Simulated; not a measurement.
# AlBW: structure and electronic properties, part 2 of 4

The task, for AlBW: find the equilibrium cell, see whether it has a gap, which orbitals make up the states near it and how charge is shared and compare with the cell as listed.

DFT PBE, scalar-relativistic, plane waves, PAW.

## Step 3: Relaxing cell and atoms

The input, input.yaml:

```yaml
crystal:
  lattice:
    - [1.60298037, -6.95869978, 0.0]
    - [1.60298037, 6.95869978, 0.0]
    - [0.0, 0.0, 3.10444525]
  atoms:
    - { symbol: Al, position: [0.69986153, 0.30013847, 0.75] }
    - { symbol: Al, position: [0.30013847, 0.69986153, 0.25] }
    - { symbol: B, position: [0.53451529, 0.46548471, 0.75] }
    - { symbol: B, position: [0.46548471, 0.53451529, 0.25] }
    - { symbol: W, position: [0.09041825, 0.90958175, 0.25] }
    - { symbol: W, position: [0.90958175, 0.09041825, 0.75] }
basis:
  ecutwfc: 420
kpoints:
  mp_grid: { grid: [12, 12, 12] }
hamiltonian:
  xc: pbe
scf:
  occupations: { method: gaussian, width: 0.1 }
output:
  forces: true
  stress: true
  eigenvalues: true
relax:
  adjacent_minimum: "off"
  f_tol: 0.005
  max_steps: 80
  cell: { stress_tol: 0.05 }
```

Launch:

```bash
> dft run input.yaml --threads 1 --pin off --max-ram 2560MiB --backend cpu --events-out ev --progress --plain --runs-dir out
```

Output:

```text
Warning: RAYON_NUM_THREADS=1 ignored (pool sized by the plan → 1); use --threads N
basis.fft_grid_basis auto: the FFT boxes are laid along the combinations [[1, 1, 0], [0, 1, 0], [0, 0, 1]] of the cell's own vectors, 3.206, 7.141 and 3.104 Å long. The dense box has 24×48×24 points. Along the cell's own vectors, as sized, it would have 48×48×24, 2.00 times as many. Of the 8 symmetry operations that the crystal satisfies within crystal.symmetry.tolerance (time reversal apart; of a slab, those that keep its plane) the dense box along the cell's own vectors carries 8, and the one as laid loses 4 of those. basis.fft_grid_basis: typed keeps the cell's own vectors: state it where this run's energies or levels are differenced outside the engine with another run's, or held beside a run that keeps those vectors.
Engine: dft, aarch64-unknown-linux-gnu
Pseudopotentials: kind: paw
Pseudopotential: Al, paw, valence charge 3, recommended cutoff 420 eV (normal), Al.paw
Pseudopotential: B, paw, valence charge 3, recommended cutoff 420 eV (normal), B.paw
Pseudopotential: W, paw, valence charge 14, recommended cutoff 420 eV (normal), W.paw
Functional definition: PBE
  parameter kappa = 0.804
  parameter beta = 0.06672455060314922
  exchange = pbe_x(kappa = kappa, mu = beta*pi^2/3)
  correlation = pbe_c(beta = beta)
Crystal: 6 atoms, lattice volume = 69.258 Å³
Basis set: ecut = 420 eV, 1361 PW (Γ), FFT grids on a1+a2, a2, a3, exchange–correlation on 48×96×48 points (8 copies of the dense FFT grid, shifted against one another)
Bands: 26, of which v1, the nominal top of the filled ones, is band 20 counted from 1 (19 counted from 0)
Symmetry: 8 space group operations
Space group: Cmcm (ITA 63), of the structure as read, at distance tolerance 4.1e-5 Å
k-points: 301 of 1728
Non-local potential: Al, projectors of the file, l = 0: 2, l = 1: 2, l = 2: 1
Non-local potential: B, projectors of the file, l = 0: 2, l = 1: 2, l = 2: 1
Non-local potential: W, projectors of the file, l = 0: 3, l = 1: 2, l = 2: 2, l = 3: 1
PAW form: soft (Blöchl's): semilocal exchange-correlation on the pseudo side does not see the compensation charge
PAW one-centre angular grid: Al, 110 points (default); XC on 64 Gauss nodes
PAW one-centre angular grid: B, 110 points (default); XC on 64 Gauss nodes
PAW one-centre angular grid: W, 590 points (default); XC on 64 Gauss nodes
Initial density: superposition of atomic densities (neutral atoms: chi_scale 0, normalization atom), corrected by the library's trained network
Initial wavefunctions: pseudopotential atomic-orbital guess
Functional: x = pbe(κ = 0.804, μ = 0.2195149727645171), c = pbe(β = 0.06672455060314922)
SCF iter   1: F=—  HF=-22158.272118 eV  |F-HF|=—  |Δ(HF+E_count)|=         —  Δρ=2.38e-3  dr2=8.14e-3  ethr=1.77e-3  ⟨swp⟩=6.2  Hψ=38537  notcnv=0
preconditioner: auto → Kerker (q_TF=auto, 2.490 Å⁻¹)  [metal: Δε(μ)=0.009 eV  Ē_g=7.612 eV  σ=0.100 eV  W_gap=0.05  n_scr=18 (ndim 8)  ℏωp=21.9 eV  f_vac=0.000  D(μ)=1.19/eV (n_scr^D=2)]
SCF iter   2: F=—  HF=-22158.271718 eV  |F-HF|=—  |Δ(HF+E_count)|=   4.00e-4  Δρ=1.44e-3  dr2=3.95e-3  ethr=2.03e-5  ⟨swp⟩=1.1  Hψ=10253  notcnv=0
SCF iter   3: F=—  HF=-22158.271377 eV  |F-HF|=—  |Δ(HF+E_count)|=   3.41e-4  Δρ=2.99e-4  dr2=5.49e-5  ethr=9.86e-6  ⟨swp⟩=2.0  Hψ=9192  notcnv=0
SCF iter   4: F=—  HF=-22158.271325 eV  |F-HF|=—  |Δ(HF+E_count)|=   5.27e-5  Δρ=5.53e-5  dr2=9.53e-6  ethr=1.37e-7  ⟨swp⟩=2.0  Hψ=10992  notcnv=0
SCF iter   5: F=—  HF=-22158.271323 eV  |F-HF|=—  |Δ(HF+E_count)|=   1.38e-6  Δρ=1.80e-5  dr2=1.14e-6  ethr=2.38e-8  ⟨swp⟩=1.7  Hψ=8062  notcnv=0
SCF iter   6: F=-22158.271323 eV  HF=-22158.271323 eV  |F-HF|=6.17e-8  |Δ(HF+E_count)|=   1.74e-7  Δρ=5.38e-6  dr2=6.95e-8  ethr=2.50e-10  ⟨swp⟩=7.7  Hψ=36847  notcnv=0
SCF 1 converged in 6 iterations: F = -22158.271323 eV  dr2 = 6.95e-8
relax step   1: F+E_penalty+E_count = -22158.27132307 eV  Δ(F+E_penalty+E_count) = +0.000e0 eV  max|allowed force component| = 9.789e-2 eV/Å  Δτ_max = 0.0000 Å  P = +3.710 GPa  Ω = 69.258 Å³  (6 SCF iters, dr2 threshold 1.00e-7 eV, accepted)
Crystal: 6 atoms, lattice volume = 70.744 Å³
Basis set: ecut = 420 eV, 1389 PW (Γ), FFT grids on a1+a2, a2, a3, exchange–correlation on 48×96×48 points (8 copies of the dense FFT grid, shifted against one another)
Initial density: handed on by an earlier stage of this run
Initial wavefunctions: those handed on with the density
iter 1 solved again at ethr=1.40e-5 eV; its pass at ethr=3.10e-3 eV (dr2=5.59e-3 eV) is discarded
SCF iter   1: F=—  HF=-22158.282475 eV  |F-HF|=—  |Δ(HF+E_count)|=         —  Δρ=2.07e-3  dr2=5.76e-3  ethr=1.40e-5  ⟨swp⟩=1.7  Hψ=40885  notcnv=0
preconditioner: auto → Kerker (q_TF=auto, 2.481 Å⁻¹)  [metal: Δε(μ)=0.007 eV  Ē_g=7.471 eV  σ=0.100 eV  W_gap=0.04  n_scr=18 (ndim 8)  ℏωp=21.6 eV  f_vac=0.000  D(μ)=1.31/eV (n_scr^D=4)]
SCF iter   2: F=—  HF=-22158.281378 eV  |F-HF|=—  |Δ(HF+E_count)|=   1.10e-3  Δρ=1.14e-3  dr2=1.71e-3  ethr=1.40e-5  ⟨swp⟩=1.0  Hψ=7829  notcnv=0
SCF iter   3: F=—  HF=-22158.280934 eV  |F-HF|=—  |Δ(HF+E_count)|=   4.44e-4  Δρ=1.66e-4  dr2=3.18e-5  ethr=4.27e-6  ⟨swp⟩=2.1  Hψ=10550  notcnv=0
SCF iter   4: F=—  HF=-22158.280881 eV  |F-HF|=—  |Δ(HF+E_count)|=   5.31e-5  Δρ=2.45e-5  dr2=8.24e-7  ethr=7.96e-8  ⟨swp⟩=2.0  Hψ=11162  notcnv=0
iter 5 did not close the SCF: its close was put off for the readings that it lacked (scf_convergence_deferred on its scf_iter line)
SCF iter   5: F=-22158.280881 eV  HF=-22158.280881 eV  |F-HF|=3.25e-8  |Δ(HF+E_count)|=   9.74e-8  Δρ=4.49e-6  dr2=3.95e-8  ethr=2.06e-9  ⟨swp⟩=2.2  Hψ=11626  notcnv=0
SCF iter   6: F=-22158.280881 eV  HF=-22158.280881 eV  |F-HF|=1.12e-9  |Δ(HF+E_count)|=   5.18e-9  Δρ=8.10e-7  dr2=1.39e-9  ethr=9.88e-11  ⟨swp⟩=2.2  Hψ=24412  notcnv=0
SCF 2 converged in 6 iterations: F = -22158.280881 eV  dr2 = 1.39e-9
relax step   2: F+E_penalty+E_count = -22158.28088114 eV  Δ(F+E_penalty+E_count) = -9.558e-3 eV  max|allowed force component| = 7.722e-2 eV/Å  Δτ_max = 0.0079 Å  P = -1.291 GPa  Ω = 70.744 Å³  energy of the carried Pulay correction = -1.130e-3 eV  (6 SCF iters, dr2 threshold 6.00e-7 eV, accepted)
Crystal: 6 atoms, lattice volume = 70.349 Å³
Basis set: ecut = 420 eV, 1377 PW (Γ), FFT grids on a1+a2, a2, a3, exchange–correlation on 48×96×48 points (8 copies of the dense FFT grid, shifted against one another)
iter 1 solved again at ethr=2.73e-6 eV; its pass at ethr=3.10e-3 eV (dr2=1.09e-3 eV) is discarded
SCF iter   1: F=—  HF=-22158.283482 eV  |F-HF|=—  |Δ(HF+E_count)|=         —  Δρ=7.09e-4  dr2=1.06e-3  ethr=2.73e-6  ⟨swp⟩=2.0  Hψ=40402  notcnv=0
preconditioner: auto → Kerker (q_TF=auto, 2.483 Å⁻¹)  [metal: Δε(μ)=0.002 eV  Ē_g=7.512 eV  σ=0.100 eV  W_gap=0.01  n_scr=18 (ndim 8)  ℏωp=21.7 eV  f_vac=0.000  D(μ)=1.22/eV (n_scr^D=2)]
SCF iter   2: F=—  HF=-22158.283347 eV  |F-HF|=—  |Δ(HF+E_count)|=   1.35e-4  Δρ=4.01e-4  dr2=3.70e-4  ethr=2.66e-6  ⟨swp⟩=1.0  Hψ=7830  notcnv=0
SCF iter   3: F=—  HF=-22158.283229 eV  |F-HF|=—  |Δ(HF+E_count)|=   1.18e-4  Δρ=6.43e-5  dr2=1.34e-5  ethr=9.24e-7  ⟨swp⟩=2.0  Hψ=8964  notcnv=0
iter 4 did not close the SCF: its close was put off for the readings that it lacked (scf_convergence_deferred on its scf_iter line)
SCF iter   4: F=-22158.283226 eV  HF=-22158.283226 eV  |F-HF|=1.31e-7  |Δ(HF+E_count)|=   2.98e-6  Δρ=1.53e-5  dr2=1.93e-7  ethr=3.34e-8  ⟨swp⟩=2.0  Hψ=9668  notcnv=0
iter 5 did not close the SCF: its close was put off for the readings that it lacked (scf_convergence_deferred on its scf_iter line)
SCF iter   5: F=-22158.283226 eV  HF=-22158.283226 eV  |F-HF|=3.11e-9  |Δ(HF+E_count)|=   3.00e-8  Δρ=3.33e-6  dr2=7.09e-9  ethr=4.84e-10  ⟨swp⟩=2.0  Hψ=10994  notcnv=0
SCF iter   6: F=-22158.283226 eV  HF=-22158.283226 eV  |F-HF|=3.38e-10  |Δ(HF+E_count)|=   1.20e-9  Δρ=4.39e-7  dr2=3.95e-10  ethr=1.77e-11  ⟨swp⟩=1.7  Hψ=21872  notcnv=0
SCF 3 converged in 6 iterations: F = -22158.283226 eV  dr2 = 3.95e-10
relax step   3: F+E_penalty+E_count = -22158.28322606 eV  Δ(F+E_penalty+E_count) = -2.345e-3 eV  max|allowed force component| = 3.040e-2 eV/Å  Δτ_max = 0.0055 Å  P = -0.108 GPa  Ω = 70.349 Å³  energy of the carried Pulay correction = -8.321e-4 eV  (6 SCF iters, dr2 threshold 6.00e-7 eV, accepted)
Crystal: 6 atoms, lattice volume = 70.319 Å³
iter 1 solved again at ethr=2.16e-7 eV; its pass at ethr=3.10e-3 eV (dr2=8.64e-5 eV) is discarded
SCF iter   1: F=—  HF=-22158.283375 eV  |F-HF|=—  |Δ(HF+E_count)|=         —  Δρ=1.83e-4  dr2=8.83e-5  ethr=2.16e-7  ⟨swp⟩=2.0  Hψ=39727  notcnv=0
preconditioner: auto → Kerker (q_TF=auto, 2.483 Å⁻¹)  [metal: Δε(μ)=0.004 eV  Ē_g=7.515 eV  σ=0.100 eV  W_gap=0.02  n_scr=18 (ndim 8)  ℏωp=21.7 eV  f_vac=0.000  D(μ)=1.24/eV (n_scr^D=2)]
SCF iter   2: F=—  HF=-22158.283317 eV  |F-HF|=—  |Δ(HF+E_count)|=   5.82e-5  Δρ=1.05e-4  dr2=3.45e-5  ethr=2.16e-7  ⟨swp⟩=1.0  Hψ=7826  notcnv=0
SCF iter   3: F=—  HF=-22158.283310 eV  |F-HF|=—  |Δ(HF+E_count)|=   6.45e-6  Δρ=1.63e-5  dr2=1.08e-6  ethr=8.62e-8  ⟨swp⟩=2.2  Hψ=10120  notcnv=0
iter 4 did not close the SCF: its close was put off for the readings that it lacked (scf_convergence_deferred on its scf_iter line)
SCF iter   4: F=-22158.283310 eV  HF=-22158.283310 eV  |F-HF|=6.83e-9  |Δ(HF+E_count)|=   2.47e-7  Δρ=4.89e-6  dr2=1.33e-8  ethr=2.70e-9  ⟨swp⟩=2.0  Hψ=10364  notcnv=0
iter 5 did not close the SCF: its close was put off for the readings that it lacked (scf_convergence_deferred on its scf_iter line)
SCF iter   5: F=-22158.283310 eV  HF=-22158.283310 eV  |F-HF|=4.33e-10  |Δ(HF+E_count)|=   3.18e-9  Δρ=1.04e-6  dr2=7.90e-10  ethr=3.32e-11  ⟨swp⟩=2.1  Hψ=10858  notcnv=0
SCF iter   6: F=-22158.283310 eV  HF=-22158.283310 eV  |F-HF|=1.09e-11  |Δ(HF+E_count)|=  2.22e-10  Δρ=1.34e-7  dr2=1.84e-11  ethr=1.98e-12  ⟨swp⟩=1.3  Hψ=21252  notcnv=0
SCF 4 converged in 6 iterations: F = -22158.283310 eV  dr2 = 1.84e-11
relax step   4: F+E_penalty+E_count = -22158.28330996 eV  Δ(F+E_penalty+E_count) = -8.390e-5 eV  max|allowed force component| = 1.175e-2 eV/Å  Δτ_max = 0.0014 Å  P = +0.039 GPa  Ω = 70.319 Å³  energy of the carried Pulay correction = -8.095e-4 eV  (6 SCF iters, dr2 threshold 8.67e-8 eV, accepted)
Crystal: 6 atoms, lattice volume = 70.331 Å³
iter 1 solved again at ethr=2.34e-8 eV; its pass at ethr=3.10e-3 eV (dr2=9.38e-6 eV) is discarded
SCF iter   1: F=—  HF=-22158.283366 eV  |F-HF|=—  |Δ(HF+E_count)|=         —  Δρ=1.07e-4  dr2=9.87e-6  ethr=2.34e-8  ⟨swp⟩=2.4  Hψ=38253  notcnv=0
preconditioner: auto → Kerker (q_TF=auto, 2.483 Å⁻¹)  [metal: Δε(μ)=0.006 eV  Ē_g=7.514 eV  σ=0.100 eV  W_gap=0.03  n_scr=18 (ndim 8)  ℏωp=21.7 eV  f_vac=0.000  D(μ)=1.24/eV (n_scr^D=2)]
SCF iter   2: F=—  HF=-22158.283315 eV  |F-HF|=—  |Δ(HF+E_count)|=   5.10e-5  Δρ=6.36e-5  dr2=3.61e-6  ethr=2.34e-8  ⟨swp⟩=1.0  Hψ=7826  notcnv=0
SCF iter   3: F=—  HF=-22158.283313 eV  |F-HF|=—  |Δ(HF+E_count)|=   2.23e-6  Δρ=4.72e-6  dr2=2.62e-8  ethr=9.03e-9  ⟨swp⟩=2.0  Hψ=10959  notcnv=0
iter 4 did not close the SCF: its close was put off for the readings that it lacked (scf_convergence_deferred on its scf_iter line)
SCF iter   4: F=-22158.283313 eV  HF=-22158.283313 eV  |F-HF|=1.60e-9  |Δ(HF+E_count)|=   2.15e-9  Δρ=1.22e-6  dr2=2.09e-9  ethr=6.56e-11  ⟨swp⟩=2.5  Hψ=10979  notcnv=0
iter 5 did not close the SCF: its close was put off for the readings that it lacked (scf_convergence_deferred on its scf_iter line)
SCF iter   5: F=-22158.283313 eV  HF=-22158.283313 eV  |F-HF|=5.46e-11  |Δ(HF+E_count)|=  3.75e-10  Δρ=2.09e-7  dr2=7.41e-11  ethr=5.22e-12  ⟨swp⟩=2.3  Hψ=10755  notcnv=0
SCF iter   6: F=-22158.283313 eV  HF=-22158.283313 eV  |F-HF|=7.28e-12  |Δ(HF+E_count)|=  3.64e-12  Δρ=4.70e-8  dr2=1.85e-12  ethr=1.00e-12  ⟨swp⟩=2.0  Hψ=18895  notcnv=0
SCF 5 converged in 6 iterations: F = -22158.283313 eV  dr2 = 1.85e-12
relax step   5: F+E_penalty+E_count = -22158.28331265 eV  Δ(F+E_penalty+E_count) = -2.688e-6 eV  max|allowed force component| = 3.863e-3 eV/Å  Δτ_max = 0.0011 Å  P = +0.003 GPa  Ω = 70.331 Å³  energy of the carried Pulay correction = -8.179e-4 eV  (6 SCF iters, dr2 threshold 8.63e-9 eV, accepted)
Initial wavefunctions: pseudopotential atomic-orbital guess (no wavefunctions were taken with the density)
iter 1 solved again at ethr=9.15e-8 eV; its pass at ethr=3.10e-3 eV (dr2=3.66e-5 eV) is discarded
SCF iter   1: F=—  HF=-22158.284220 eV  |F-HF|=—  |Δ(HF+E_count)|=         —  Δρ=8.82e-5  dr2=2.13e-7  ethr=9.15e-8  ⟨swp⟩=3.3  Hψ=58386  notcnv=0
SCF iter   2: F=—  HF=-22158.284176 eV  |F-HF|=—  |Δ(HF+E_count)|=   4.37e-5  Δρ=4.52e-5  dr2=5.61e-8  ethr=5.32e-10  ⟨swp⟩=2.0  Hψ=11390  notcnv=0
SCF iter   3: F=—  HF=-22158.284178 eV  |F-HF|=—  |Δ(HF+E_count)|=   1.81e-6  Δρ=1.42e-6  dr2=2.95e-10  ethr=1.40e-10  ⟨swp⟩=2.0  Hψ=13849  notcnv=0
iter 4 did not close the SCF: its close was put off for the readings that it lacked (scf_convergence_deferred on its scf_iter line)
SCF iter   4: F=-22158.284178 eV  HF=-22158.284178 eV  |F-HF|=1.46e-11  |Δ(HF+E_count)|=  8.22e-10  Δρ=4.07e-7  dr2=5.64e-11  ethr=1.00e-12  ⟨swp⟩=1.0  Hψ=7829  notcnv=0
iter 5 did not close the SCF: its close was put off for the readings that it lacked (scf_convergence_deferred on its scf_iter line)
SCF iter   5: F=-22158.284178 eV  HF=-22158.284178 eV  |F-HF|=3.64e-12  |Δ(HF+E_count)|=  3.27e-11  Δρ=3.65e-8  dr2=1.11e-12  ethr=1.00e-12  ⟨swp⟩=1.0  Hψ=7826  notcnv=0
iter 6 did not close the SCF: its close was put off for the readings that it lacked (scf_convergence_deferred on its scf_iter line)
SCF iter   6: F=-22158.284178 eV  HF=-22158.284178 eV  |F-HF|=7.28e-12  |Δ(HF+E_count)|=  3.64e-12  Δρ=7.76e-9  dr2=4.16e-14  ethr=1.00e-12  ⟨swp⟩=1.0  Hψ=7826  notcnv=0
iter 7 did not close the SCF: its close was put off for the readings that it lacked (scf_convergence_deferred on its scf_iter line)
SCF iter   7: F=-22158.284178 eV  HF=-22158.284178 eV  |F-HF|=3.64e-12  |Δ(HF+E_count)|=  7.28e-12  Δρ=2.19e-9  dr2=4.07e-15  ethr=1.00e-12  ⟨swp⟩=1.0  Hψ=7826  notcnv=0
SCF iter   8: F=-22158.284178 eV  HF=-22158.284178 eV  |F-HF|=2.18e-11  |Δ(HF+E_count)|=  1.09e-11  Δρ=7.41e-10  dr2=2.50e-16  ethr=1.00e-12  ⟨swp⟩=1.2  Hψ=17190  notcnv=0
SCF 6 converged in 8 iterations: F = -22158.284178 eV  dr2 = 2.50e-16
relax step   6: F+E_penalty+E_count = -22158.28417831 eV  Δ(F+E_penalty+E_count) = -8.657e-4 eV  max|allowed force component| = 3.532e-3 eV/Å  Δτ_max = 0.0000 Å  P = +0.016 GPa  Ω = 70.331 Å³  stress off target by 4.46e-2 GPa  SCF on the basis re-selected at this cell (its energy is not comparable with the rows above)  (8 SCF iters)
basis re-selected at this cell: Δ(F+E_penalty+E_count) = -8.657e-4 eV, ΔP = +0.013 GPa vs the last step (what re-selecting the basis moved, of the pressure what is left beyond the Pulay correction that the steps carried, after the strain that the cell walked since its last selection, with what the two solves' SCF thresholds leave and, on support functions, any second-order correction that the steps lacked; it is no measure of the basis error at this ecutwfc). This SCF's stress stands 4.46e-2 GPa from its target on what of the cell is left free (relax.cell.stress_tol is 5.00e-2 GPa) and its largest allowed force component is 3.53e-3 eV/Å (relax.f_tol is 5.00e-3 eV/Å): within both
SCF converged after 8 iterations
Free energy (F): -22158.284178 eV
Harris-Foulkes:  -22158.284178 eV  (|F-HF|=2.18e-11)
Internal energy: -22158.277996 eV  (E = F + TS)
E sigma→0 (E₀):  -22158.281087 eV
Entropy (-TS):   -0.006183 eV (-1.030 meV/atom)
Fermi energy:    16.602039 eV
--- Per-component energies (eV) ---
  E_band       = -222.346011
  E_kinetic    = 1054.220058
  E_local      = -2436.835703  (includes V_loc(G=0)·N_el)
  E_nonlocal   = 43.434827
  E_hartree    = 999.518621
  E_xc         = -682.165571
  E_vxc        = -617.878055  (∫ρ·V_xc dr)
  E_paw        = -18218.051424  (= ΣΔE_a)
  E_vpaw       = -264.324265  (= ΣTr[D̂ρ^β])
  E_aug_tail   = -0.000115  (compensation charges beyond the density's cutoff)
  E_ewald      = -2918.398688
  E_smearing   = -0.006183  (= −TS)
  E_closure    = 0.000000  (closes the sum)
  Σ components = -22158.284178   (vs F -22158.284178, Δ=0.00e0)
--- Forces (eV/Å), atoms counted from 1 ---
  atom   1  Al     0.00000000    -0.00213086     0.00000000
  atom   2  Al     0.00000000     0.00213086     0.00000000
  atom   3  B      0.00000000    -0.00353176     0.00000000
  atom   4  B      0.00000000     0.00353176     0.00000000
  atom   5  W      0.00000000     0.00142466     0.00000000
  atom   6  W      0.00000000    -0.00142466     0.00000000
  max |Σ_I F_I| component: 1.08e-18 eV/Å
--- Stress (GPa, compression-positive) ---
       -0.001162       0.000000       0.000000
        0.000000       0.044607       0.000000
        0.000000       0.000000       0.004273
  P = ⅓ Tr σ = 0.0159 GPa (0.159 kbar)
--- Band table (eV; the first three rows and the last of 301) ---
  k-point 0: bands = ["-57.7058", "-57.6832", "-22.1365", "-22.0188", "-21.9643", "-21.9291", "-21.8356", "-21.8079", "2.8383", "6.5662", "6.8160", "11.8375", "11.9624", "11.9950", "12.0960", "12.5583", "13.5319", "15.9438", "16.6454", "16.9424", "17.5996", "17.6818", "18.6105", "18.9081", "19.7548", "20.0994"]
  k-point 1: bands = ["-57.7047", "-57.6829", "-22.1325", "-22.0160", "-21.9633", "-21.9526", "-21.8528", "-21.8052", "2.9454", "6.7014", "6.8946", "11.1083", "11.9071", "11.9764", "12.6162", "12.8245", "13.5352", "15.6754", "16.3906", "16.7559", "17.0796", "17.4431", "18.9895", "19.2680", "19.7325", "20.6185"]
  k-point 2: bands = ["-57.7015", "-57.6820", "-22.1243", "-22.0106", "-22.0079", "-21.9606", "-21.8960", "-21.8050", "3.2582", "7.0920", "7.1298", "10.0971", "12.0084", "12.0825", "12.7470", "13.0404", "13.7460", "14.8948", "15.9325", "16.4599", "16.7017", "16.9680", "19.0476", "19.5891", "19.9783", "20.0290"]
  k-point 300: bands = ["-57.6834", "-57.6834", "-22.2108", "-22.2108", "-21.9622", "-21.9622", "-21.8924", "-21.8924", "6.0582", "6.0582", "9.0368", "9.0368", "11.6281", "11.6281", "12.3716", "12.3716", "12.7577", "12.7577", "16.3209", "16.3209", "16.7729", "16.7729", "18.6841", "18.6841", "19.7508", "19.7508"]
--- Relaxed structure (5 steps of the walk, 5 accepted, 1 SCFs on fresh bases) ---
  F+E_penalty+E_count = -22158.28417831 eV   max|allowed force component| = 3.532e-3 eV/Å   (the final SCF, on the basis selected at the relaxed cell)
  cell:  # Å, volume = 70.3306 Å³
    - [1.609888310878608, -6.9964124140666595, 0.0]
    - [1.609888310878608, 6.9964124140666595, 0.0]
    - [0.0, 0.0, 3.1220742154761614]
  atoms:
    - { symbol: Al, position: [0.6998960373629676, 0.30010396263703243, 0.7499999999999999] }
    - { symbol: Al, position: [0.30010396263703243, 0.6998960373629676, 0.24999999999999997] }
    - { symbol: B, position: [0.5340638358583856, 0.46593616414161443, 0.7499999999999999] }
    - { symbol: B, position: [0.46593616414161443, 0.5340638358583856, 0.24999999999999997] }
    - { symbol: W, position: [0.09016519955427699, 0.9098348004457231, 0.24999999999999997] }
    - { symbol: W, position: [0.9098348004457231, 0.09016519955427699, 0.7499999999999999] }
```

Wall time 3 min (1 thread of Arm Neoverse V1, shared host); peak memory 0.65 GiB.

The steps of the relaxation:

```
step  E - E(step 1) (eV/cell)  largest force component (eV/Å)  pressure (GPa)  volume (Å³)
   1                   0.0000                          0.0979            3.71        69.26
   2                  -0.0096                          0.0772           -1.29        70.74
   3                  -0.0119                          0.0304           -0.11        70.35
   4                  -0.0120                          0.0118            0.04        70.32
   5                  -0.0120                          0.0039            0.00        70.33
   6                  -0.0129                          0.0035            0.02        70.33
```

Step 1 is the start. Step 6 repeats the geometry before it on a plane-wave basis chosen anew for that cell, so its energy need not be comparable with the rows above.

Lengths and angles in the start's conventional setting:

|  | before | after | change |
| --- | --- | --- | --- |
| a (Å) | 3.206 | 3.220 | +0.4 % |
| b (Å) | 13.917 | 13.993 | +0.5 % |
| c (Å) | 3.104 | 3.122 | +0.6 % |
| volume (Å³/atom) | 11.54 | 11.72 | +1.5 % |
| shortest distance (Å) | 1.825 | 1.829 | +0.2 % |
| space group (0.01 Å) | Cmcm | Cmcm | same |

Forces and stress were held to the start's 8 operations: a distortion of lower symmetry was not tested.

[end of part 2 of 4]
